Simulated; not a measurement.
# ZrH4 (triplet): one geometry, many settings

Aim: run ZrH4 (triplet) at one geometry under a spread of methods and options, and see what each costs and gives.

The runs use an electronic-structure code, Gaussian basis; the settings change from run to run.

20 further runs of the same task are left out: 11 for a known fault of the program, 3 that didn't finish, 6 set aside as unsound or not needed. Runs told in other sessions of the task aren't counted.

### 1 The geometry

The geometry is a PBE0/def2-TZVP stationary point (not a proven minimum) of the parent state, kept for this charge and spin. No spin-orbit coupling is included. Elements past krypton take def2 core potentials.

5 atoms, charge 0, spin multiplicity 3.

Atoms are counted from 1 here; the program's logs count them from 0.

Bond lengths: Zr1–H2 1.844 Å, Zr1–H3 1.844 Å, Zr1–H4 1.844 Å, Zr1–H5 1.844 Å. Angles: H2–Zr1–H3 109.5°, H2–Zr1–H4 109.5°, H2–Zr1–H5 109.5°, H3–Zr1–H4 109.5°, H3–Zr1–H5 109.5°, H4–Zr1–H5 109.5°.

### 2 MP2 on ROHF/def2-SVP

Contents of in.yaml:

```yaml
crystal:
  periodic: [false, false, false]
  atoms:
    - {symbol: Zr, position_ang: [0.000000, 0.000000, 0.000000]}
    - {symbol: H, position_ang: [1.062984, 1.066304, 1.064342]}
    - {symbol: H, position_ang: [-1.066778, -1.062111, 1.064739]}
    - {symbol: H, position_ang: [-1.062307, 1.062780, -1.068534]}
    - {symbol: H, position_ang: [1.066101, -1.066973, -1.060547]}
basis:
  gaussian: {orbitals: def2-SVP}
magnetization: {spin_polarized: false, initial_magnetization: 2}
correlation: {method: mp2, electrons: valence}
output: {forces: true}
```

The run is started by

```console
dft run in.yaml --threads 1 --pin off --events-out ev --progress --plain --max-ram 2393MiB
```

The program printed:

```text
Functional definition: HF
  name "HF"
  cite "Fock, Z. Phys. 61, 126 (1930) doi:10.1007/BF01340294"
  parent pbe
  exchange = exact_x
  correlation = 0
542 factors; integrals over basis functions are off by at most 7.8e-4 eV
mean field evaluation 1: about -1321.2752 eV, gradient 1.3e1 eV
mean field evaluation 2: about -1321.2811 eV, gradient 1.3e1 eV
mean field evaluation 4: about -1322.5077 eV, gradient 1.3e0 eV
mean field evaluation 8: about -1322.5495 eV, gradient 2.9e-1 eV
mean field evaluation 16: about -1322.5558 eV, gradient 3.8e-3 eV
mean field evaluation 32: about -1323.2457 eV, gradient 4.0e-6 eV
mean field evaluation 64: about -1322.3731 eV, gradient 5.1e-5 eV
mean field evaluation 96: about -1323.2463 eV, gradient 2.7e-2 eV
mean field evaluation 128: about -1323.2455 eV, gradient 2.3e-1 eV
mean field evaluation 160: about -1321.2129 eV, gradient 5.1e0 eV
mean field evaluation 192: about -1323.2433 eV, gradient 5.1e-1 eV
mean field evaluation 224: about -1322.5557 eV, gradient 3.8e-2 eV
mean field evaluation 256: about -1323.2420 eV, gradient 4.1e-2 eV
mean field evaluation 288: about -1323.1288 eV, gradient 4.0e0 eV
mean field -1323.24567969 eV, -48.6283818003 hartree, gradient 2.1e-6 eV, S^2 2.000000; 23 other end points of the search recorded, 0 dependent functions left out
mean field evaluation 320: about -1323.3047 eV, gradient 4.3e-2 eV
mean field evaluation 352: about -1323.3049 eV, gradient 1.3e-2 eV
mean field evaluation 384: about -1323.2763 eV, gradient 1.8e0 eV
mean field evaluation 416: about -1323.3051 eV, gradient 1.7e-4 eV
mean field evaluation 448: about -1323.3049 eV, gradient 1.2e-1 eV
reference -1323.24567969 eV, -48.6283818003 hartree; 9, 7 occupied and 42, 44 virtual orbitals, 542 factors
second order -6.20928848 eV of doubles, -0.04015834 eV of singles
the calculation of the forces begins
WARN: the results are in doubt because the forces break the atoms' symmetry
Total energy: -1329.49512651 eV, -48.8580447350 hartree
Atom 0 at     0.000000     0.000000     0.000000 Å, force     1.524650     1.907987    -1.522375 eV/Å
Atom 1 at     1.062984     1.066304     1.064342 Å, force     0.069857    -0.143855     0.146203 eV/Å
Atom 2 at    -1.066778    -1.062111     1.064739 Å, force    -1.379210    -1.493501     1.376772 eV/Å
Atom 3 at    -1.062307     1.062780    -1.068534 Å, force    -0.145718    -0.144211    -0.070141 eV/Å
Atom 4 at     1.066101    -1.066973    -1.060547 Å, force    -0.069580    -0.126420     0.069541 eV/Å
Dipole moment:    -0.511760    -0.419104     0.510633 e Å
In doubt: the forces break the atoms' symmetry
```

Wall time 5.5 s (1 thread of Arm Neoverse V1, shared host).

The program marks this result as in doubt; its last lines say why.

### 3 MP2 on UHF/def2-SVP

in.yaml, as its differences from that of step 2:

```diff
@@ -9,5 +9,4 @@
 basis:
-  gaussian: {orbitals: def2-SVP}
-magnetization: {spin_polarized: false, initial_magnetization: 2}
-correlation: {method: mp2, electrons: valence}
-output: {forces: true}
+  gaussian: {orbitals: def2-SVP, fitting: {mean_field: def2-universal-jkfit}}
+magnetization: {spin_polarized: true, initial_magnetization: 2}
+correlation: {method: mp2, electrons: outside_noble_gas}
```

Launched as before.

The program printed:

```text
Functional definition: HF
  name "HF"
  cite "Fock, Z. Phys. 61, 126 (1930) doi:10.1007/BF01340294"
  parent pbe
  exchange = exact_x
  correlation = 0
327 factors; integrals over basis functions are off by at most 3.2e-1 eV
mean field evaluation 1: about -1321.3983 eV, gradient 1.1e1 eV
mean field evaluation 2: about -1322.5856 eV, gradient 4.4e0 eV
mean field evaluation 4: about -1322.8198 eV, gradient 7.3e-1 eV
mean field evaluation 8: about -1322.8591 eV, gradient 1.2e-1 eV
mean field evaluation 16: about -1322.8611 eV, gradient 8.8e-5 eV
mean field evaluation 32: about -1323.3050 eV, gradient 9.3e-3 eV
mean field evaluation 64: about -1321.6990 eV, gradient 8.1e0 eV
mean field evaluation 96: about -1323.2274 eV, gradient 3.5e0 eV
mean field evaluation 128: about -1321.3290 eV, gradient 5.4e0 eV
mean field evaluation 160: about -1322.7324 eV, gradient 9.0e-3 eV
mean field evaluation 192: about -1322.8611 eV, gradient 9.6e-4 eV
mean field -1323.30527557 eV, -48.6305719085 hartree, gradient 1.2e-9 eV, S^2 2.008683; 23 other end points of the search recorded, 0 dependent functions left out
4 core orbitals not correlated: weight in the atoms' cores, before any rotation towards them, 0.995 or more for the frozen orbitals, at most 0.004 for the correlated occupied ones
reference -1323.30527557 eV, -48.6305719085 hartree; 5, 3 occupied and 42, 44 virtual orbitals, 327 factors
second order -2.47800096 eV of doubles, -0.00000000 eV of singles
Total energy: -1325.78327653 eV, -48.7216367642 hartree
```

Run time: 3.1 s. Hardware: 1 thread of Arm Neoverse V1, shared host.

From the report: ⟨S²⟩ of the determinant 2.009 (pure triplet: 2.00).

### 4 BCCD on ROHF/def2-SVP

in.yaml, as its differences from that of step 3:

```diff
@@ -9,4 +9,6 @@
 basis:
-  gaussian: {orbitals: def2-SVP, fitting: {mean_field: def2-universal-jkfit}}
-magnetization: {spin_polarized: true, initial_magnetization: 2}
-correlation: {method: mp2, electrons: outside_noble_gas}
+  gaussian: {orbitals: def2-SVP}
+magnetization: {spin_polarized: false, initial_magnetization: 2}
+correlation: {method: bccd, electrons: outside_noble_gas, diis_vectors: 1}
+scf: {lower_state_search: off}
+output: {forces: true}
```

Launched as before.

The program printed:

```text
Functional definition: HF
  name "HF"
  cite "Fock, Z. Phys. 61, 126 (1930) doi:10.1007/BF01340294"
  parent pbe
  exchange = exact_x
  correlation = 0
these checks for a lower state are left out or cut short: starts, cluster_reference, orbital_swaps, neighbouring_geometries, increment
542 factors; integrals over basis functions are off by at most 7.8e-4 eV
mean field evaluation 1: about -1321.2752 eV, gradient 1.3e1 eV
mean field evaluation 2: about -1321.2811 eV, gradient 1.3e1 eV
mean field evaluation 4: about -1322.5077 eV, gradient 1.3e0 eV
mean field evaluation 8: about -1322.5495 eV, gradient 2.9e-1 eV
mean field evaluation 16: about -1322.5558 eV, gradient 3.8e-3 eV
mean field evaluation 32: about -1323.2457 eV, gradient 4.0e-6 eV
mean field -1323.24567909 eV, -48.6283817782 hartree, gradient 4.0e-6 eV, S^2 2.000000; 0 other end points of the search recorded, 0 dependent functions left out
4 core orbitals not correlated: weight in the atoms' cores, before any rotation towards them, 0.996 or more for the frozen orbitals, at most 0.004 for the correlated occupied ones
reference -1323.24567909 eV, -48.6283817782 hartree; 5, 3 occupied and 42, 44 virtual orbitals, 542 factors
second order -2.49517531 eV of doubles, -0.00885181 eV of singles
cycle   1  -2.99062511 eV  change   -4.9e-1 eV  update   7.0e-2
cycle   2  -3.20305250 eV  change   -2.1e-1 eV  update   3.3e-2
cycle   3  -3.22620910 eV  change   -2.3e-2 eV  update   1.9e-2
cycle   4  -3.23453698 eV  change   -8.3e-3 eV  update   1.3e-2
cycle   5  -3.23378181 eV  change    7.6e-4 eV  update   1.0e-2
cycle   6  -3.24036247 eV  change   -6.6e-3 eV  update   7.8e-3
cycle   7  -3.24249067 eV  change   -2.1e-3 eV  update   6.1e-3
cycle   8  -3.24591630 eV  change   -3.4e-3 eV  update   4.0e-3
cycle   9  -3.24462607 eV  change    1.3e-3 eV  update   2.8e-3
cycle  10  -3.24532516 eV  change   -7.0e-4 eV  update   2.2e-3
cycle  11  -3.24474631 eV  change    5.8e-4 eV  update   1.9e-3
cycle  12  -3.24530542 eV  change   -5.6e-4 eV  update   1.7e-3
cycle  13  -3.24509257 eV  change    2.1e-4 eV  update   1.5e-3
cycle  14  -3.24571991 eV  change   -6.3e-4 eV  update   1.2e-3
cycle  15  -3.24556189 eV  change    1.6e-4 eV  update   9.9e-4
cycle  16  -3.24586945 eV  change   -3.1e-4 eV  update   7.8e-4
cycle  17  -3.24569491 eV  change    1.7e-4 eV  update   6.2e-4
cycle  18  -3.24586599 eV  change   -1.7e-4 eV  update   4.8e-4
cycle  19  -3.24572922 eV  change    1.4e-4 eV  update   3.6e-4
cycle  20  -3.24581513 eV  change   -8.6e-5 eV  update   2.6e-4
cycle  21  -3.24573031 eV  change    8.5e-5 eV  update   1.8e-4
cycle  22  -3.24577019 eV  change   -4.0e-5 eV  update   1.3e-4
cycle  23  -3.24573195 eV  change    3.8e-5 eV  update   9.0e-5
cycle  24  -3.24575083 eV  change   -1.9e-5 eV  update   6.8e-5
cycle  25  -3.24573242 eV  change    1.8e-5 eV  update   5.1e-5
cycle  26  -3.24574199 eV  change   -9.6e-6 eV  update   4.0e-5
cycle  27  -3.24573199 eV  change    1.0e-5 eV  update   3.1e-5
cycle  28  -3.24573652 eV  change   -4.5e-6 eV  update   2.5e-5
cycle  29  -3.24573049 eV  change    6.0e-6 eV  update   2.1e-5
cycle  30  -3.24573266 eV  change   -2.2e-6 eV  update   1.8e-5
cycle  31  -3.24572849 eV  change    4.2e-6 eV  update   1.5e-5
cycle  32  -3.24572984 eV  change   -1.3e-6 eV  update   1.4e-5
cycle  33  -3.24572679 eV  change    3.0e-6 eV  update   1.2e-5
cycle  34  -3.24572757 eV  change   -7.7e-7 eV  update   1.0e-5
cycle  35  -3.24572541 eV  change    2.2e-6 eV  update   8.9e-6
cycle  36  -3.24572616 eV  change   -7.5e-7 eV  update   7.7e-6
cycle  37  -3.24572474 eV  change    1.4e-6 eV  update   6.4e-6
cycle  38  -3.24572543 eV  change   -7.0e-7 eV  update   5.3e-6
cycle  39  -3.24572446 eV  change    9.7e-7 eV  update   4.2e-6
cycle  40  -3.24572517 eV  change   -7.1e-7 eV  update   3.4e-6
cycle  41  -3.24572475 eV  change    4.2e-7 eV  update   2.6e-6
cycle  42  -3.24572515 eV  change   -4.0e-7 eV  update   2.1e-6
cycle  43  -3.24572492 eV  change    2.3e-7 eV  update   1.7e-6
cycle  44  -3.24572516 eV  change   -2.4e-7 eV  update   1.4e-6
cycle  45  -3.24572507 eV  change    8.6e-8 eV  update   1.2e-6
cycle  46  -3.24572524 eV  change   -1.7e-7 eV  update   1.0e-6
cycle  47  -3.24572511 eV  change    1.3e-7 eV  update   8.8e-7
cycle  48  -3.24572527 eV  change   -1.7e-7 eV  update   7.7e-7
cycle  49  -3.24572524 eV  change    3.2e-8 eV  update   6.5e-7
cycle  50  -3.24572524 eV  change    3.6e-9 eV  update   5.8e-7
cycle  51  -3.24572515 eV  change    8.4e-8 eV  update   5.0e-7
cycle  52  -3.24572515 eV  change    3.6e-9 eV  update   4.4e-7
cycle  53  -3.24572514 eV  change    1.3e-8 eV  update   3.7e-7
cycle  54  -3.24572516 eV  change   -2.0e-8 eV  update   3.0e-7
cycle  55  -3.24572517 eV  change   -1.4e-8 eV  update   2.4e-7
cycle  56  -3.24572509 eV  change    7.8e-8 eV  update   2.0e-7
cycle  57  -3.24572510 eV  change   -1.3e-9 eV  update   1.7e-7
cycle  58  -3.24572513 eV  change   -3.5e-8 eV  update   1.5e-7
cycle  59  -3.24572508 eV  change    5.1e-8 eV  update   1.3e-7
cycle   1  -3.24572522 eV  update   1.3e-7
cycle   2  -3.24572524 eV  change   -2.0e-8 eV  update   1.1e-7
cycle   3  -3.24572525 eV  change   -8.9e-9 eV  update   1.0e-7
cycle   4  -3.24572525 eV  change   -6.1e-9 eV  update   9.0e-8
cycle   5  -3.24572524 eV  change    1.2e-8 eV  update   6.1e-8
cycle   6  -3.24572523 eV  change    1.4e-8 eV  update   3.8e-8
cycle   7  -3.24572522 eV  change    9.7e-9 eV  update   2.5e-8
cycle   8  -3.24572521 eV  change    4.9e-9 eV  update   1.8e-8
cycle   9  -3.24572521 eV  change    3.0e-9 eV  update   1.5e-8
the calculation of the forces begins
WARN: the results are in doubt because the forces break the atoms' symmetry
Total energy: -1326.49140430 eV, -48.7476599797 hartree
Atom 0 at     0.000000     0.000000     0.000000 Å, force    -1.252072     1.253182     1.704948 eV/Å
Atom 1 at     1.062984     1.066304     1.064342 Å, force     0.357242     0.293859     0.068958 eV/Å
Atom 2 at    -1.066778    -1.062111     1.064739 Å, force    -0.294072    -0.357044     0.069079 eV/Å
Atom 3 at    -1.062307     1.062780    -1.068534 Å, force    -0.253611     0.253704    -0.363397 eV/Å
Atom 4 at     1.066101    -1.066973    -1.060547 Å, force     1.442512    -1.443701    -1.479588 eV/Å
Dipole moment:     0.445993    -0.446352    -0.412471 e Å
In doubt: the forces break the atoms' symmetry
Checks for a lower state left out: starts, cluster_reference, orbital_swaps, neighbouring_geometries, increment
```

Run time: 12 s. Hardware: 1 thread of Arm Neoverse V1, shared host; peak memory 0.26 GiB.

From the report: correlation -3.2457 eV; largest double amplitude 0.03. Mind the lines of doubt at the end of the log.

### 5 CCSD(T) on UHF/def2-mTZVP

in.yaml, as its differences from that of step 4:

```diff
@@ -9,6 +9,5 @@
 basis:
-  gaussian: {orbitals: def2-SVP}
-magnetization: {spin_polarized: false, initial_magnetization: 2}
-correlation: {method: bccd, electrons: outside_noble_gas, diis_vectors: 1}
-scf: {lower_state_search: off}
-output: {forces: true}
+  gaussian: {orbitals: def2-mTZVP}
+magnetization: {spin_polarized: true, initial_magnetization: 2}
+correlation: {method: ccsd_t, electrons: valence}
+scf: {omitted_lower_state_checks: [cluster_reference]}
```

The command is unchanged.

The program printed:

```text
Functional definition: HF
  name "HF"
  cite "Fock, Z. Phys. 61, 126 (1930) doi:10.1007/BF01340294"
  parent pbe
  exchange = exact_x
  correlation = 0
these checks for a lower state are left out or cut short: cluster_reference
537 factors; integrals over basis functions are off by at most 2.1e-4 eV
mean field evaluation 1: about -1321.2775 eV, gradient 1.0e1 eV
mean field evaluation 2: about -1321.2871 eV, gradient 1.0e1 eV
mean field evaluation 4: about -1322.6443 eV, gradient 1.7e0 eV
mean field evaluation 8: about -1322.7433 eV, gradient 2.8e-1 eV
mean field evaluation 16: about -1322.7541 eV, gradient 3.5e-2 eV
mean field evaluation 32: about -1322.7542 eV, gradient 5.8e-6 eV
mean field evaluation 64: about -1323.1662 eV, gradient 1.4e-3 eV
mean field evaluation 96: about -1321.5887 eV, gradient 4.8e-2 eV
mean field evaluation 128: about -1323.1662 eV, gradient 3.4e-3 eV
mean field evaluation 160: about -1321.7352 eV, gradient 9.8e-1 eV
mean field evaluation 192: about -1323.1662 eV, gradient 2.7e-3 eV
mean field evaluation 224: about -1322.7242 eV, gradient 2.6e0 eV
mean field evaluation 256: about -1323.1662 eV, gradient 5.9e-3 eV
mean field evaluation 288: about -1322.6396 eV, gradient 9.3e-2 eV
mean field evaluation 320: about -1322.6396 eV, gradient 3.6e-5 eV
mean field evaluation 352: about -1323.1657 eV, gradient 2.0e-3 eV
mean field -1323.16624528 eV, -48.6254626398 hartree, gradient 6.4e-10 eV, S^2 2.010217; 23 other end points of the search recorded, 0 dependent functions left out
reference -1323.16624528 eV, -48.6254626398 hartree; 9, 7 occupied and 36, 38 virtual orbitals, 537 factors
second order -5.50542172 eV of doubles, -0.00000000 eV of singles
cycle   1  -5.92406619 eV  change   -4.2e-1 eV  update   7.4e-2
cycle   2  -6.17890156 eV  change   -2.5e-1 eV  update   3.6e-2
cycle   3  -6.21625017 eV  change   -3.7e-2 eV  update   2.2e-2
cycle   4  -6.22341137 eV  change   -7.2e-3 eV  update   1.6e-2
cycle   5  -6.23732525 eV  change   -1.4e-2 eV  update   1.1e-2
cycle   6  -6.25065474 eV  change   -1.3e-2 eV  update   6.4e-3
cycle   7  -6.25258609 eV  change   -1.9e-3 eV  update   3.5e-3
cycle   8  -6.25345244 eV  change   -8.7e-4 eV  update   2.5e-3
cycle   9  -6.25361284 eV  change   -1.6e-4 eV  update   2.0e-3
cycle  10  -6.25414536 eV  change   -5.3e-4 eV  update   1.7e-3
cycle  11  -6.25554402 eV  change   -1.4e-3 eV  update   1.3e-3
cycle  12  -6.25566069 eV  change   -1.2e-4 eV  update   7.3e-4
cycle  13  -6.25565243 eV  change    8.3e-6 eV  update   4.6e-4
cycle  14  -6.25547307 eV  change    1.8e-4 eV  update   2.9e-4
cycle  15  -6.25551896 eV  change   -4.6e-5 eV  update   2.2e-4
cycle  16  -6.25557423 eV  change   -5.5e-5 eV  update   1.4e-4
cycle  17  -6.25557599 eV  change   -1.8e-6 eV  update   7.9e-5
cycle  18  -6.25552919 eV  change    4.7e-5 eV  update   4.0e-5
cycle  19  -6.25551002 eV  change    1.9e-5 eV  update   1.9e-5
perturbative correction -0.16351061 eV, -0.0060089043 hartree
Total energy: -1329.58526592 eV, -48.8613572971 hartree
Checks for a lower state left out: cluster_reference
```

It took 4.9 s on 1 thread of Arm Neoverse V1, shared host.

From the report: ⟨S²⟩ of the determinant 2.010 (pure triplet: 2.00); correlation -6.4190 eV; T1 0.043; largest double amplitude 0.03.

[end of part 1 of 2]
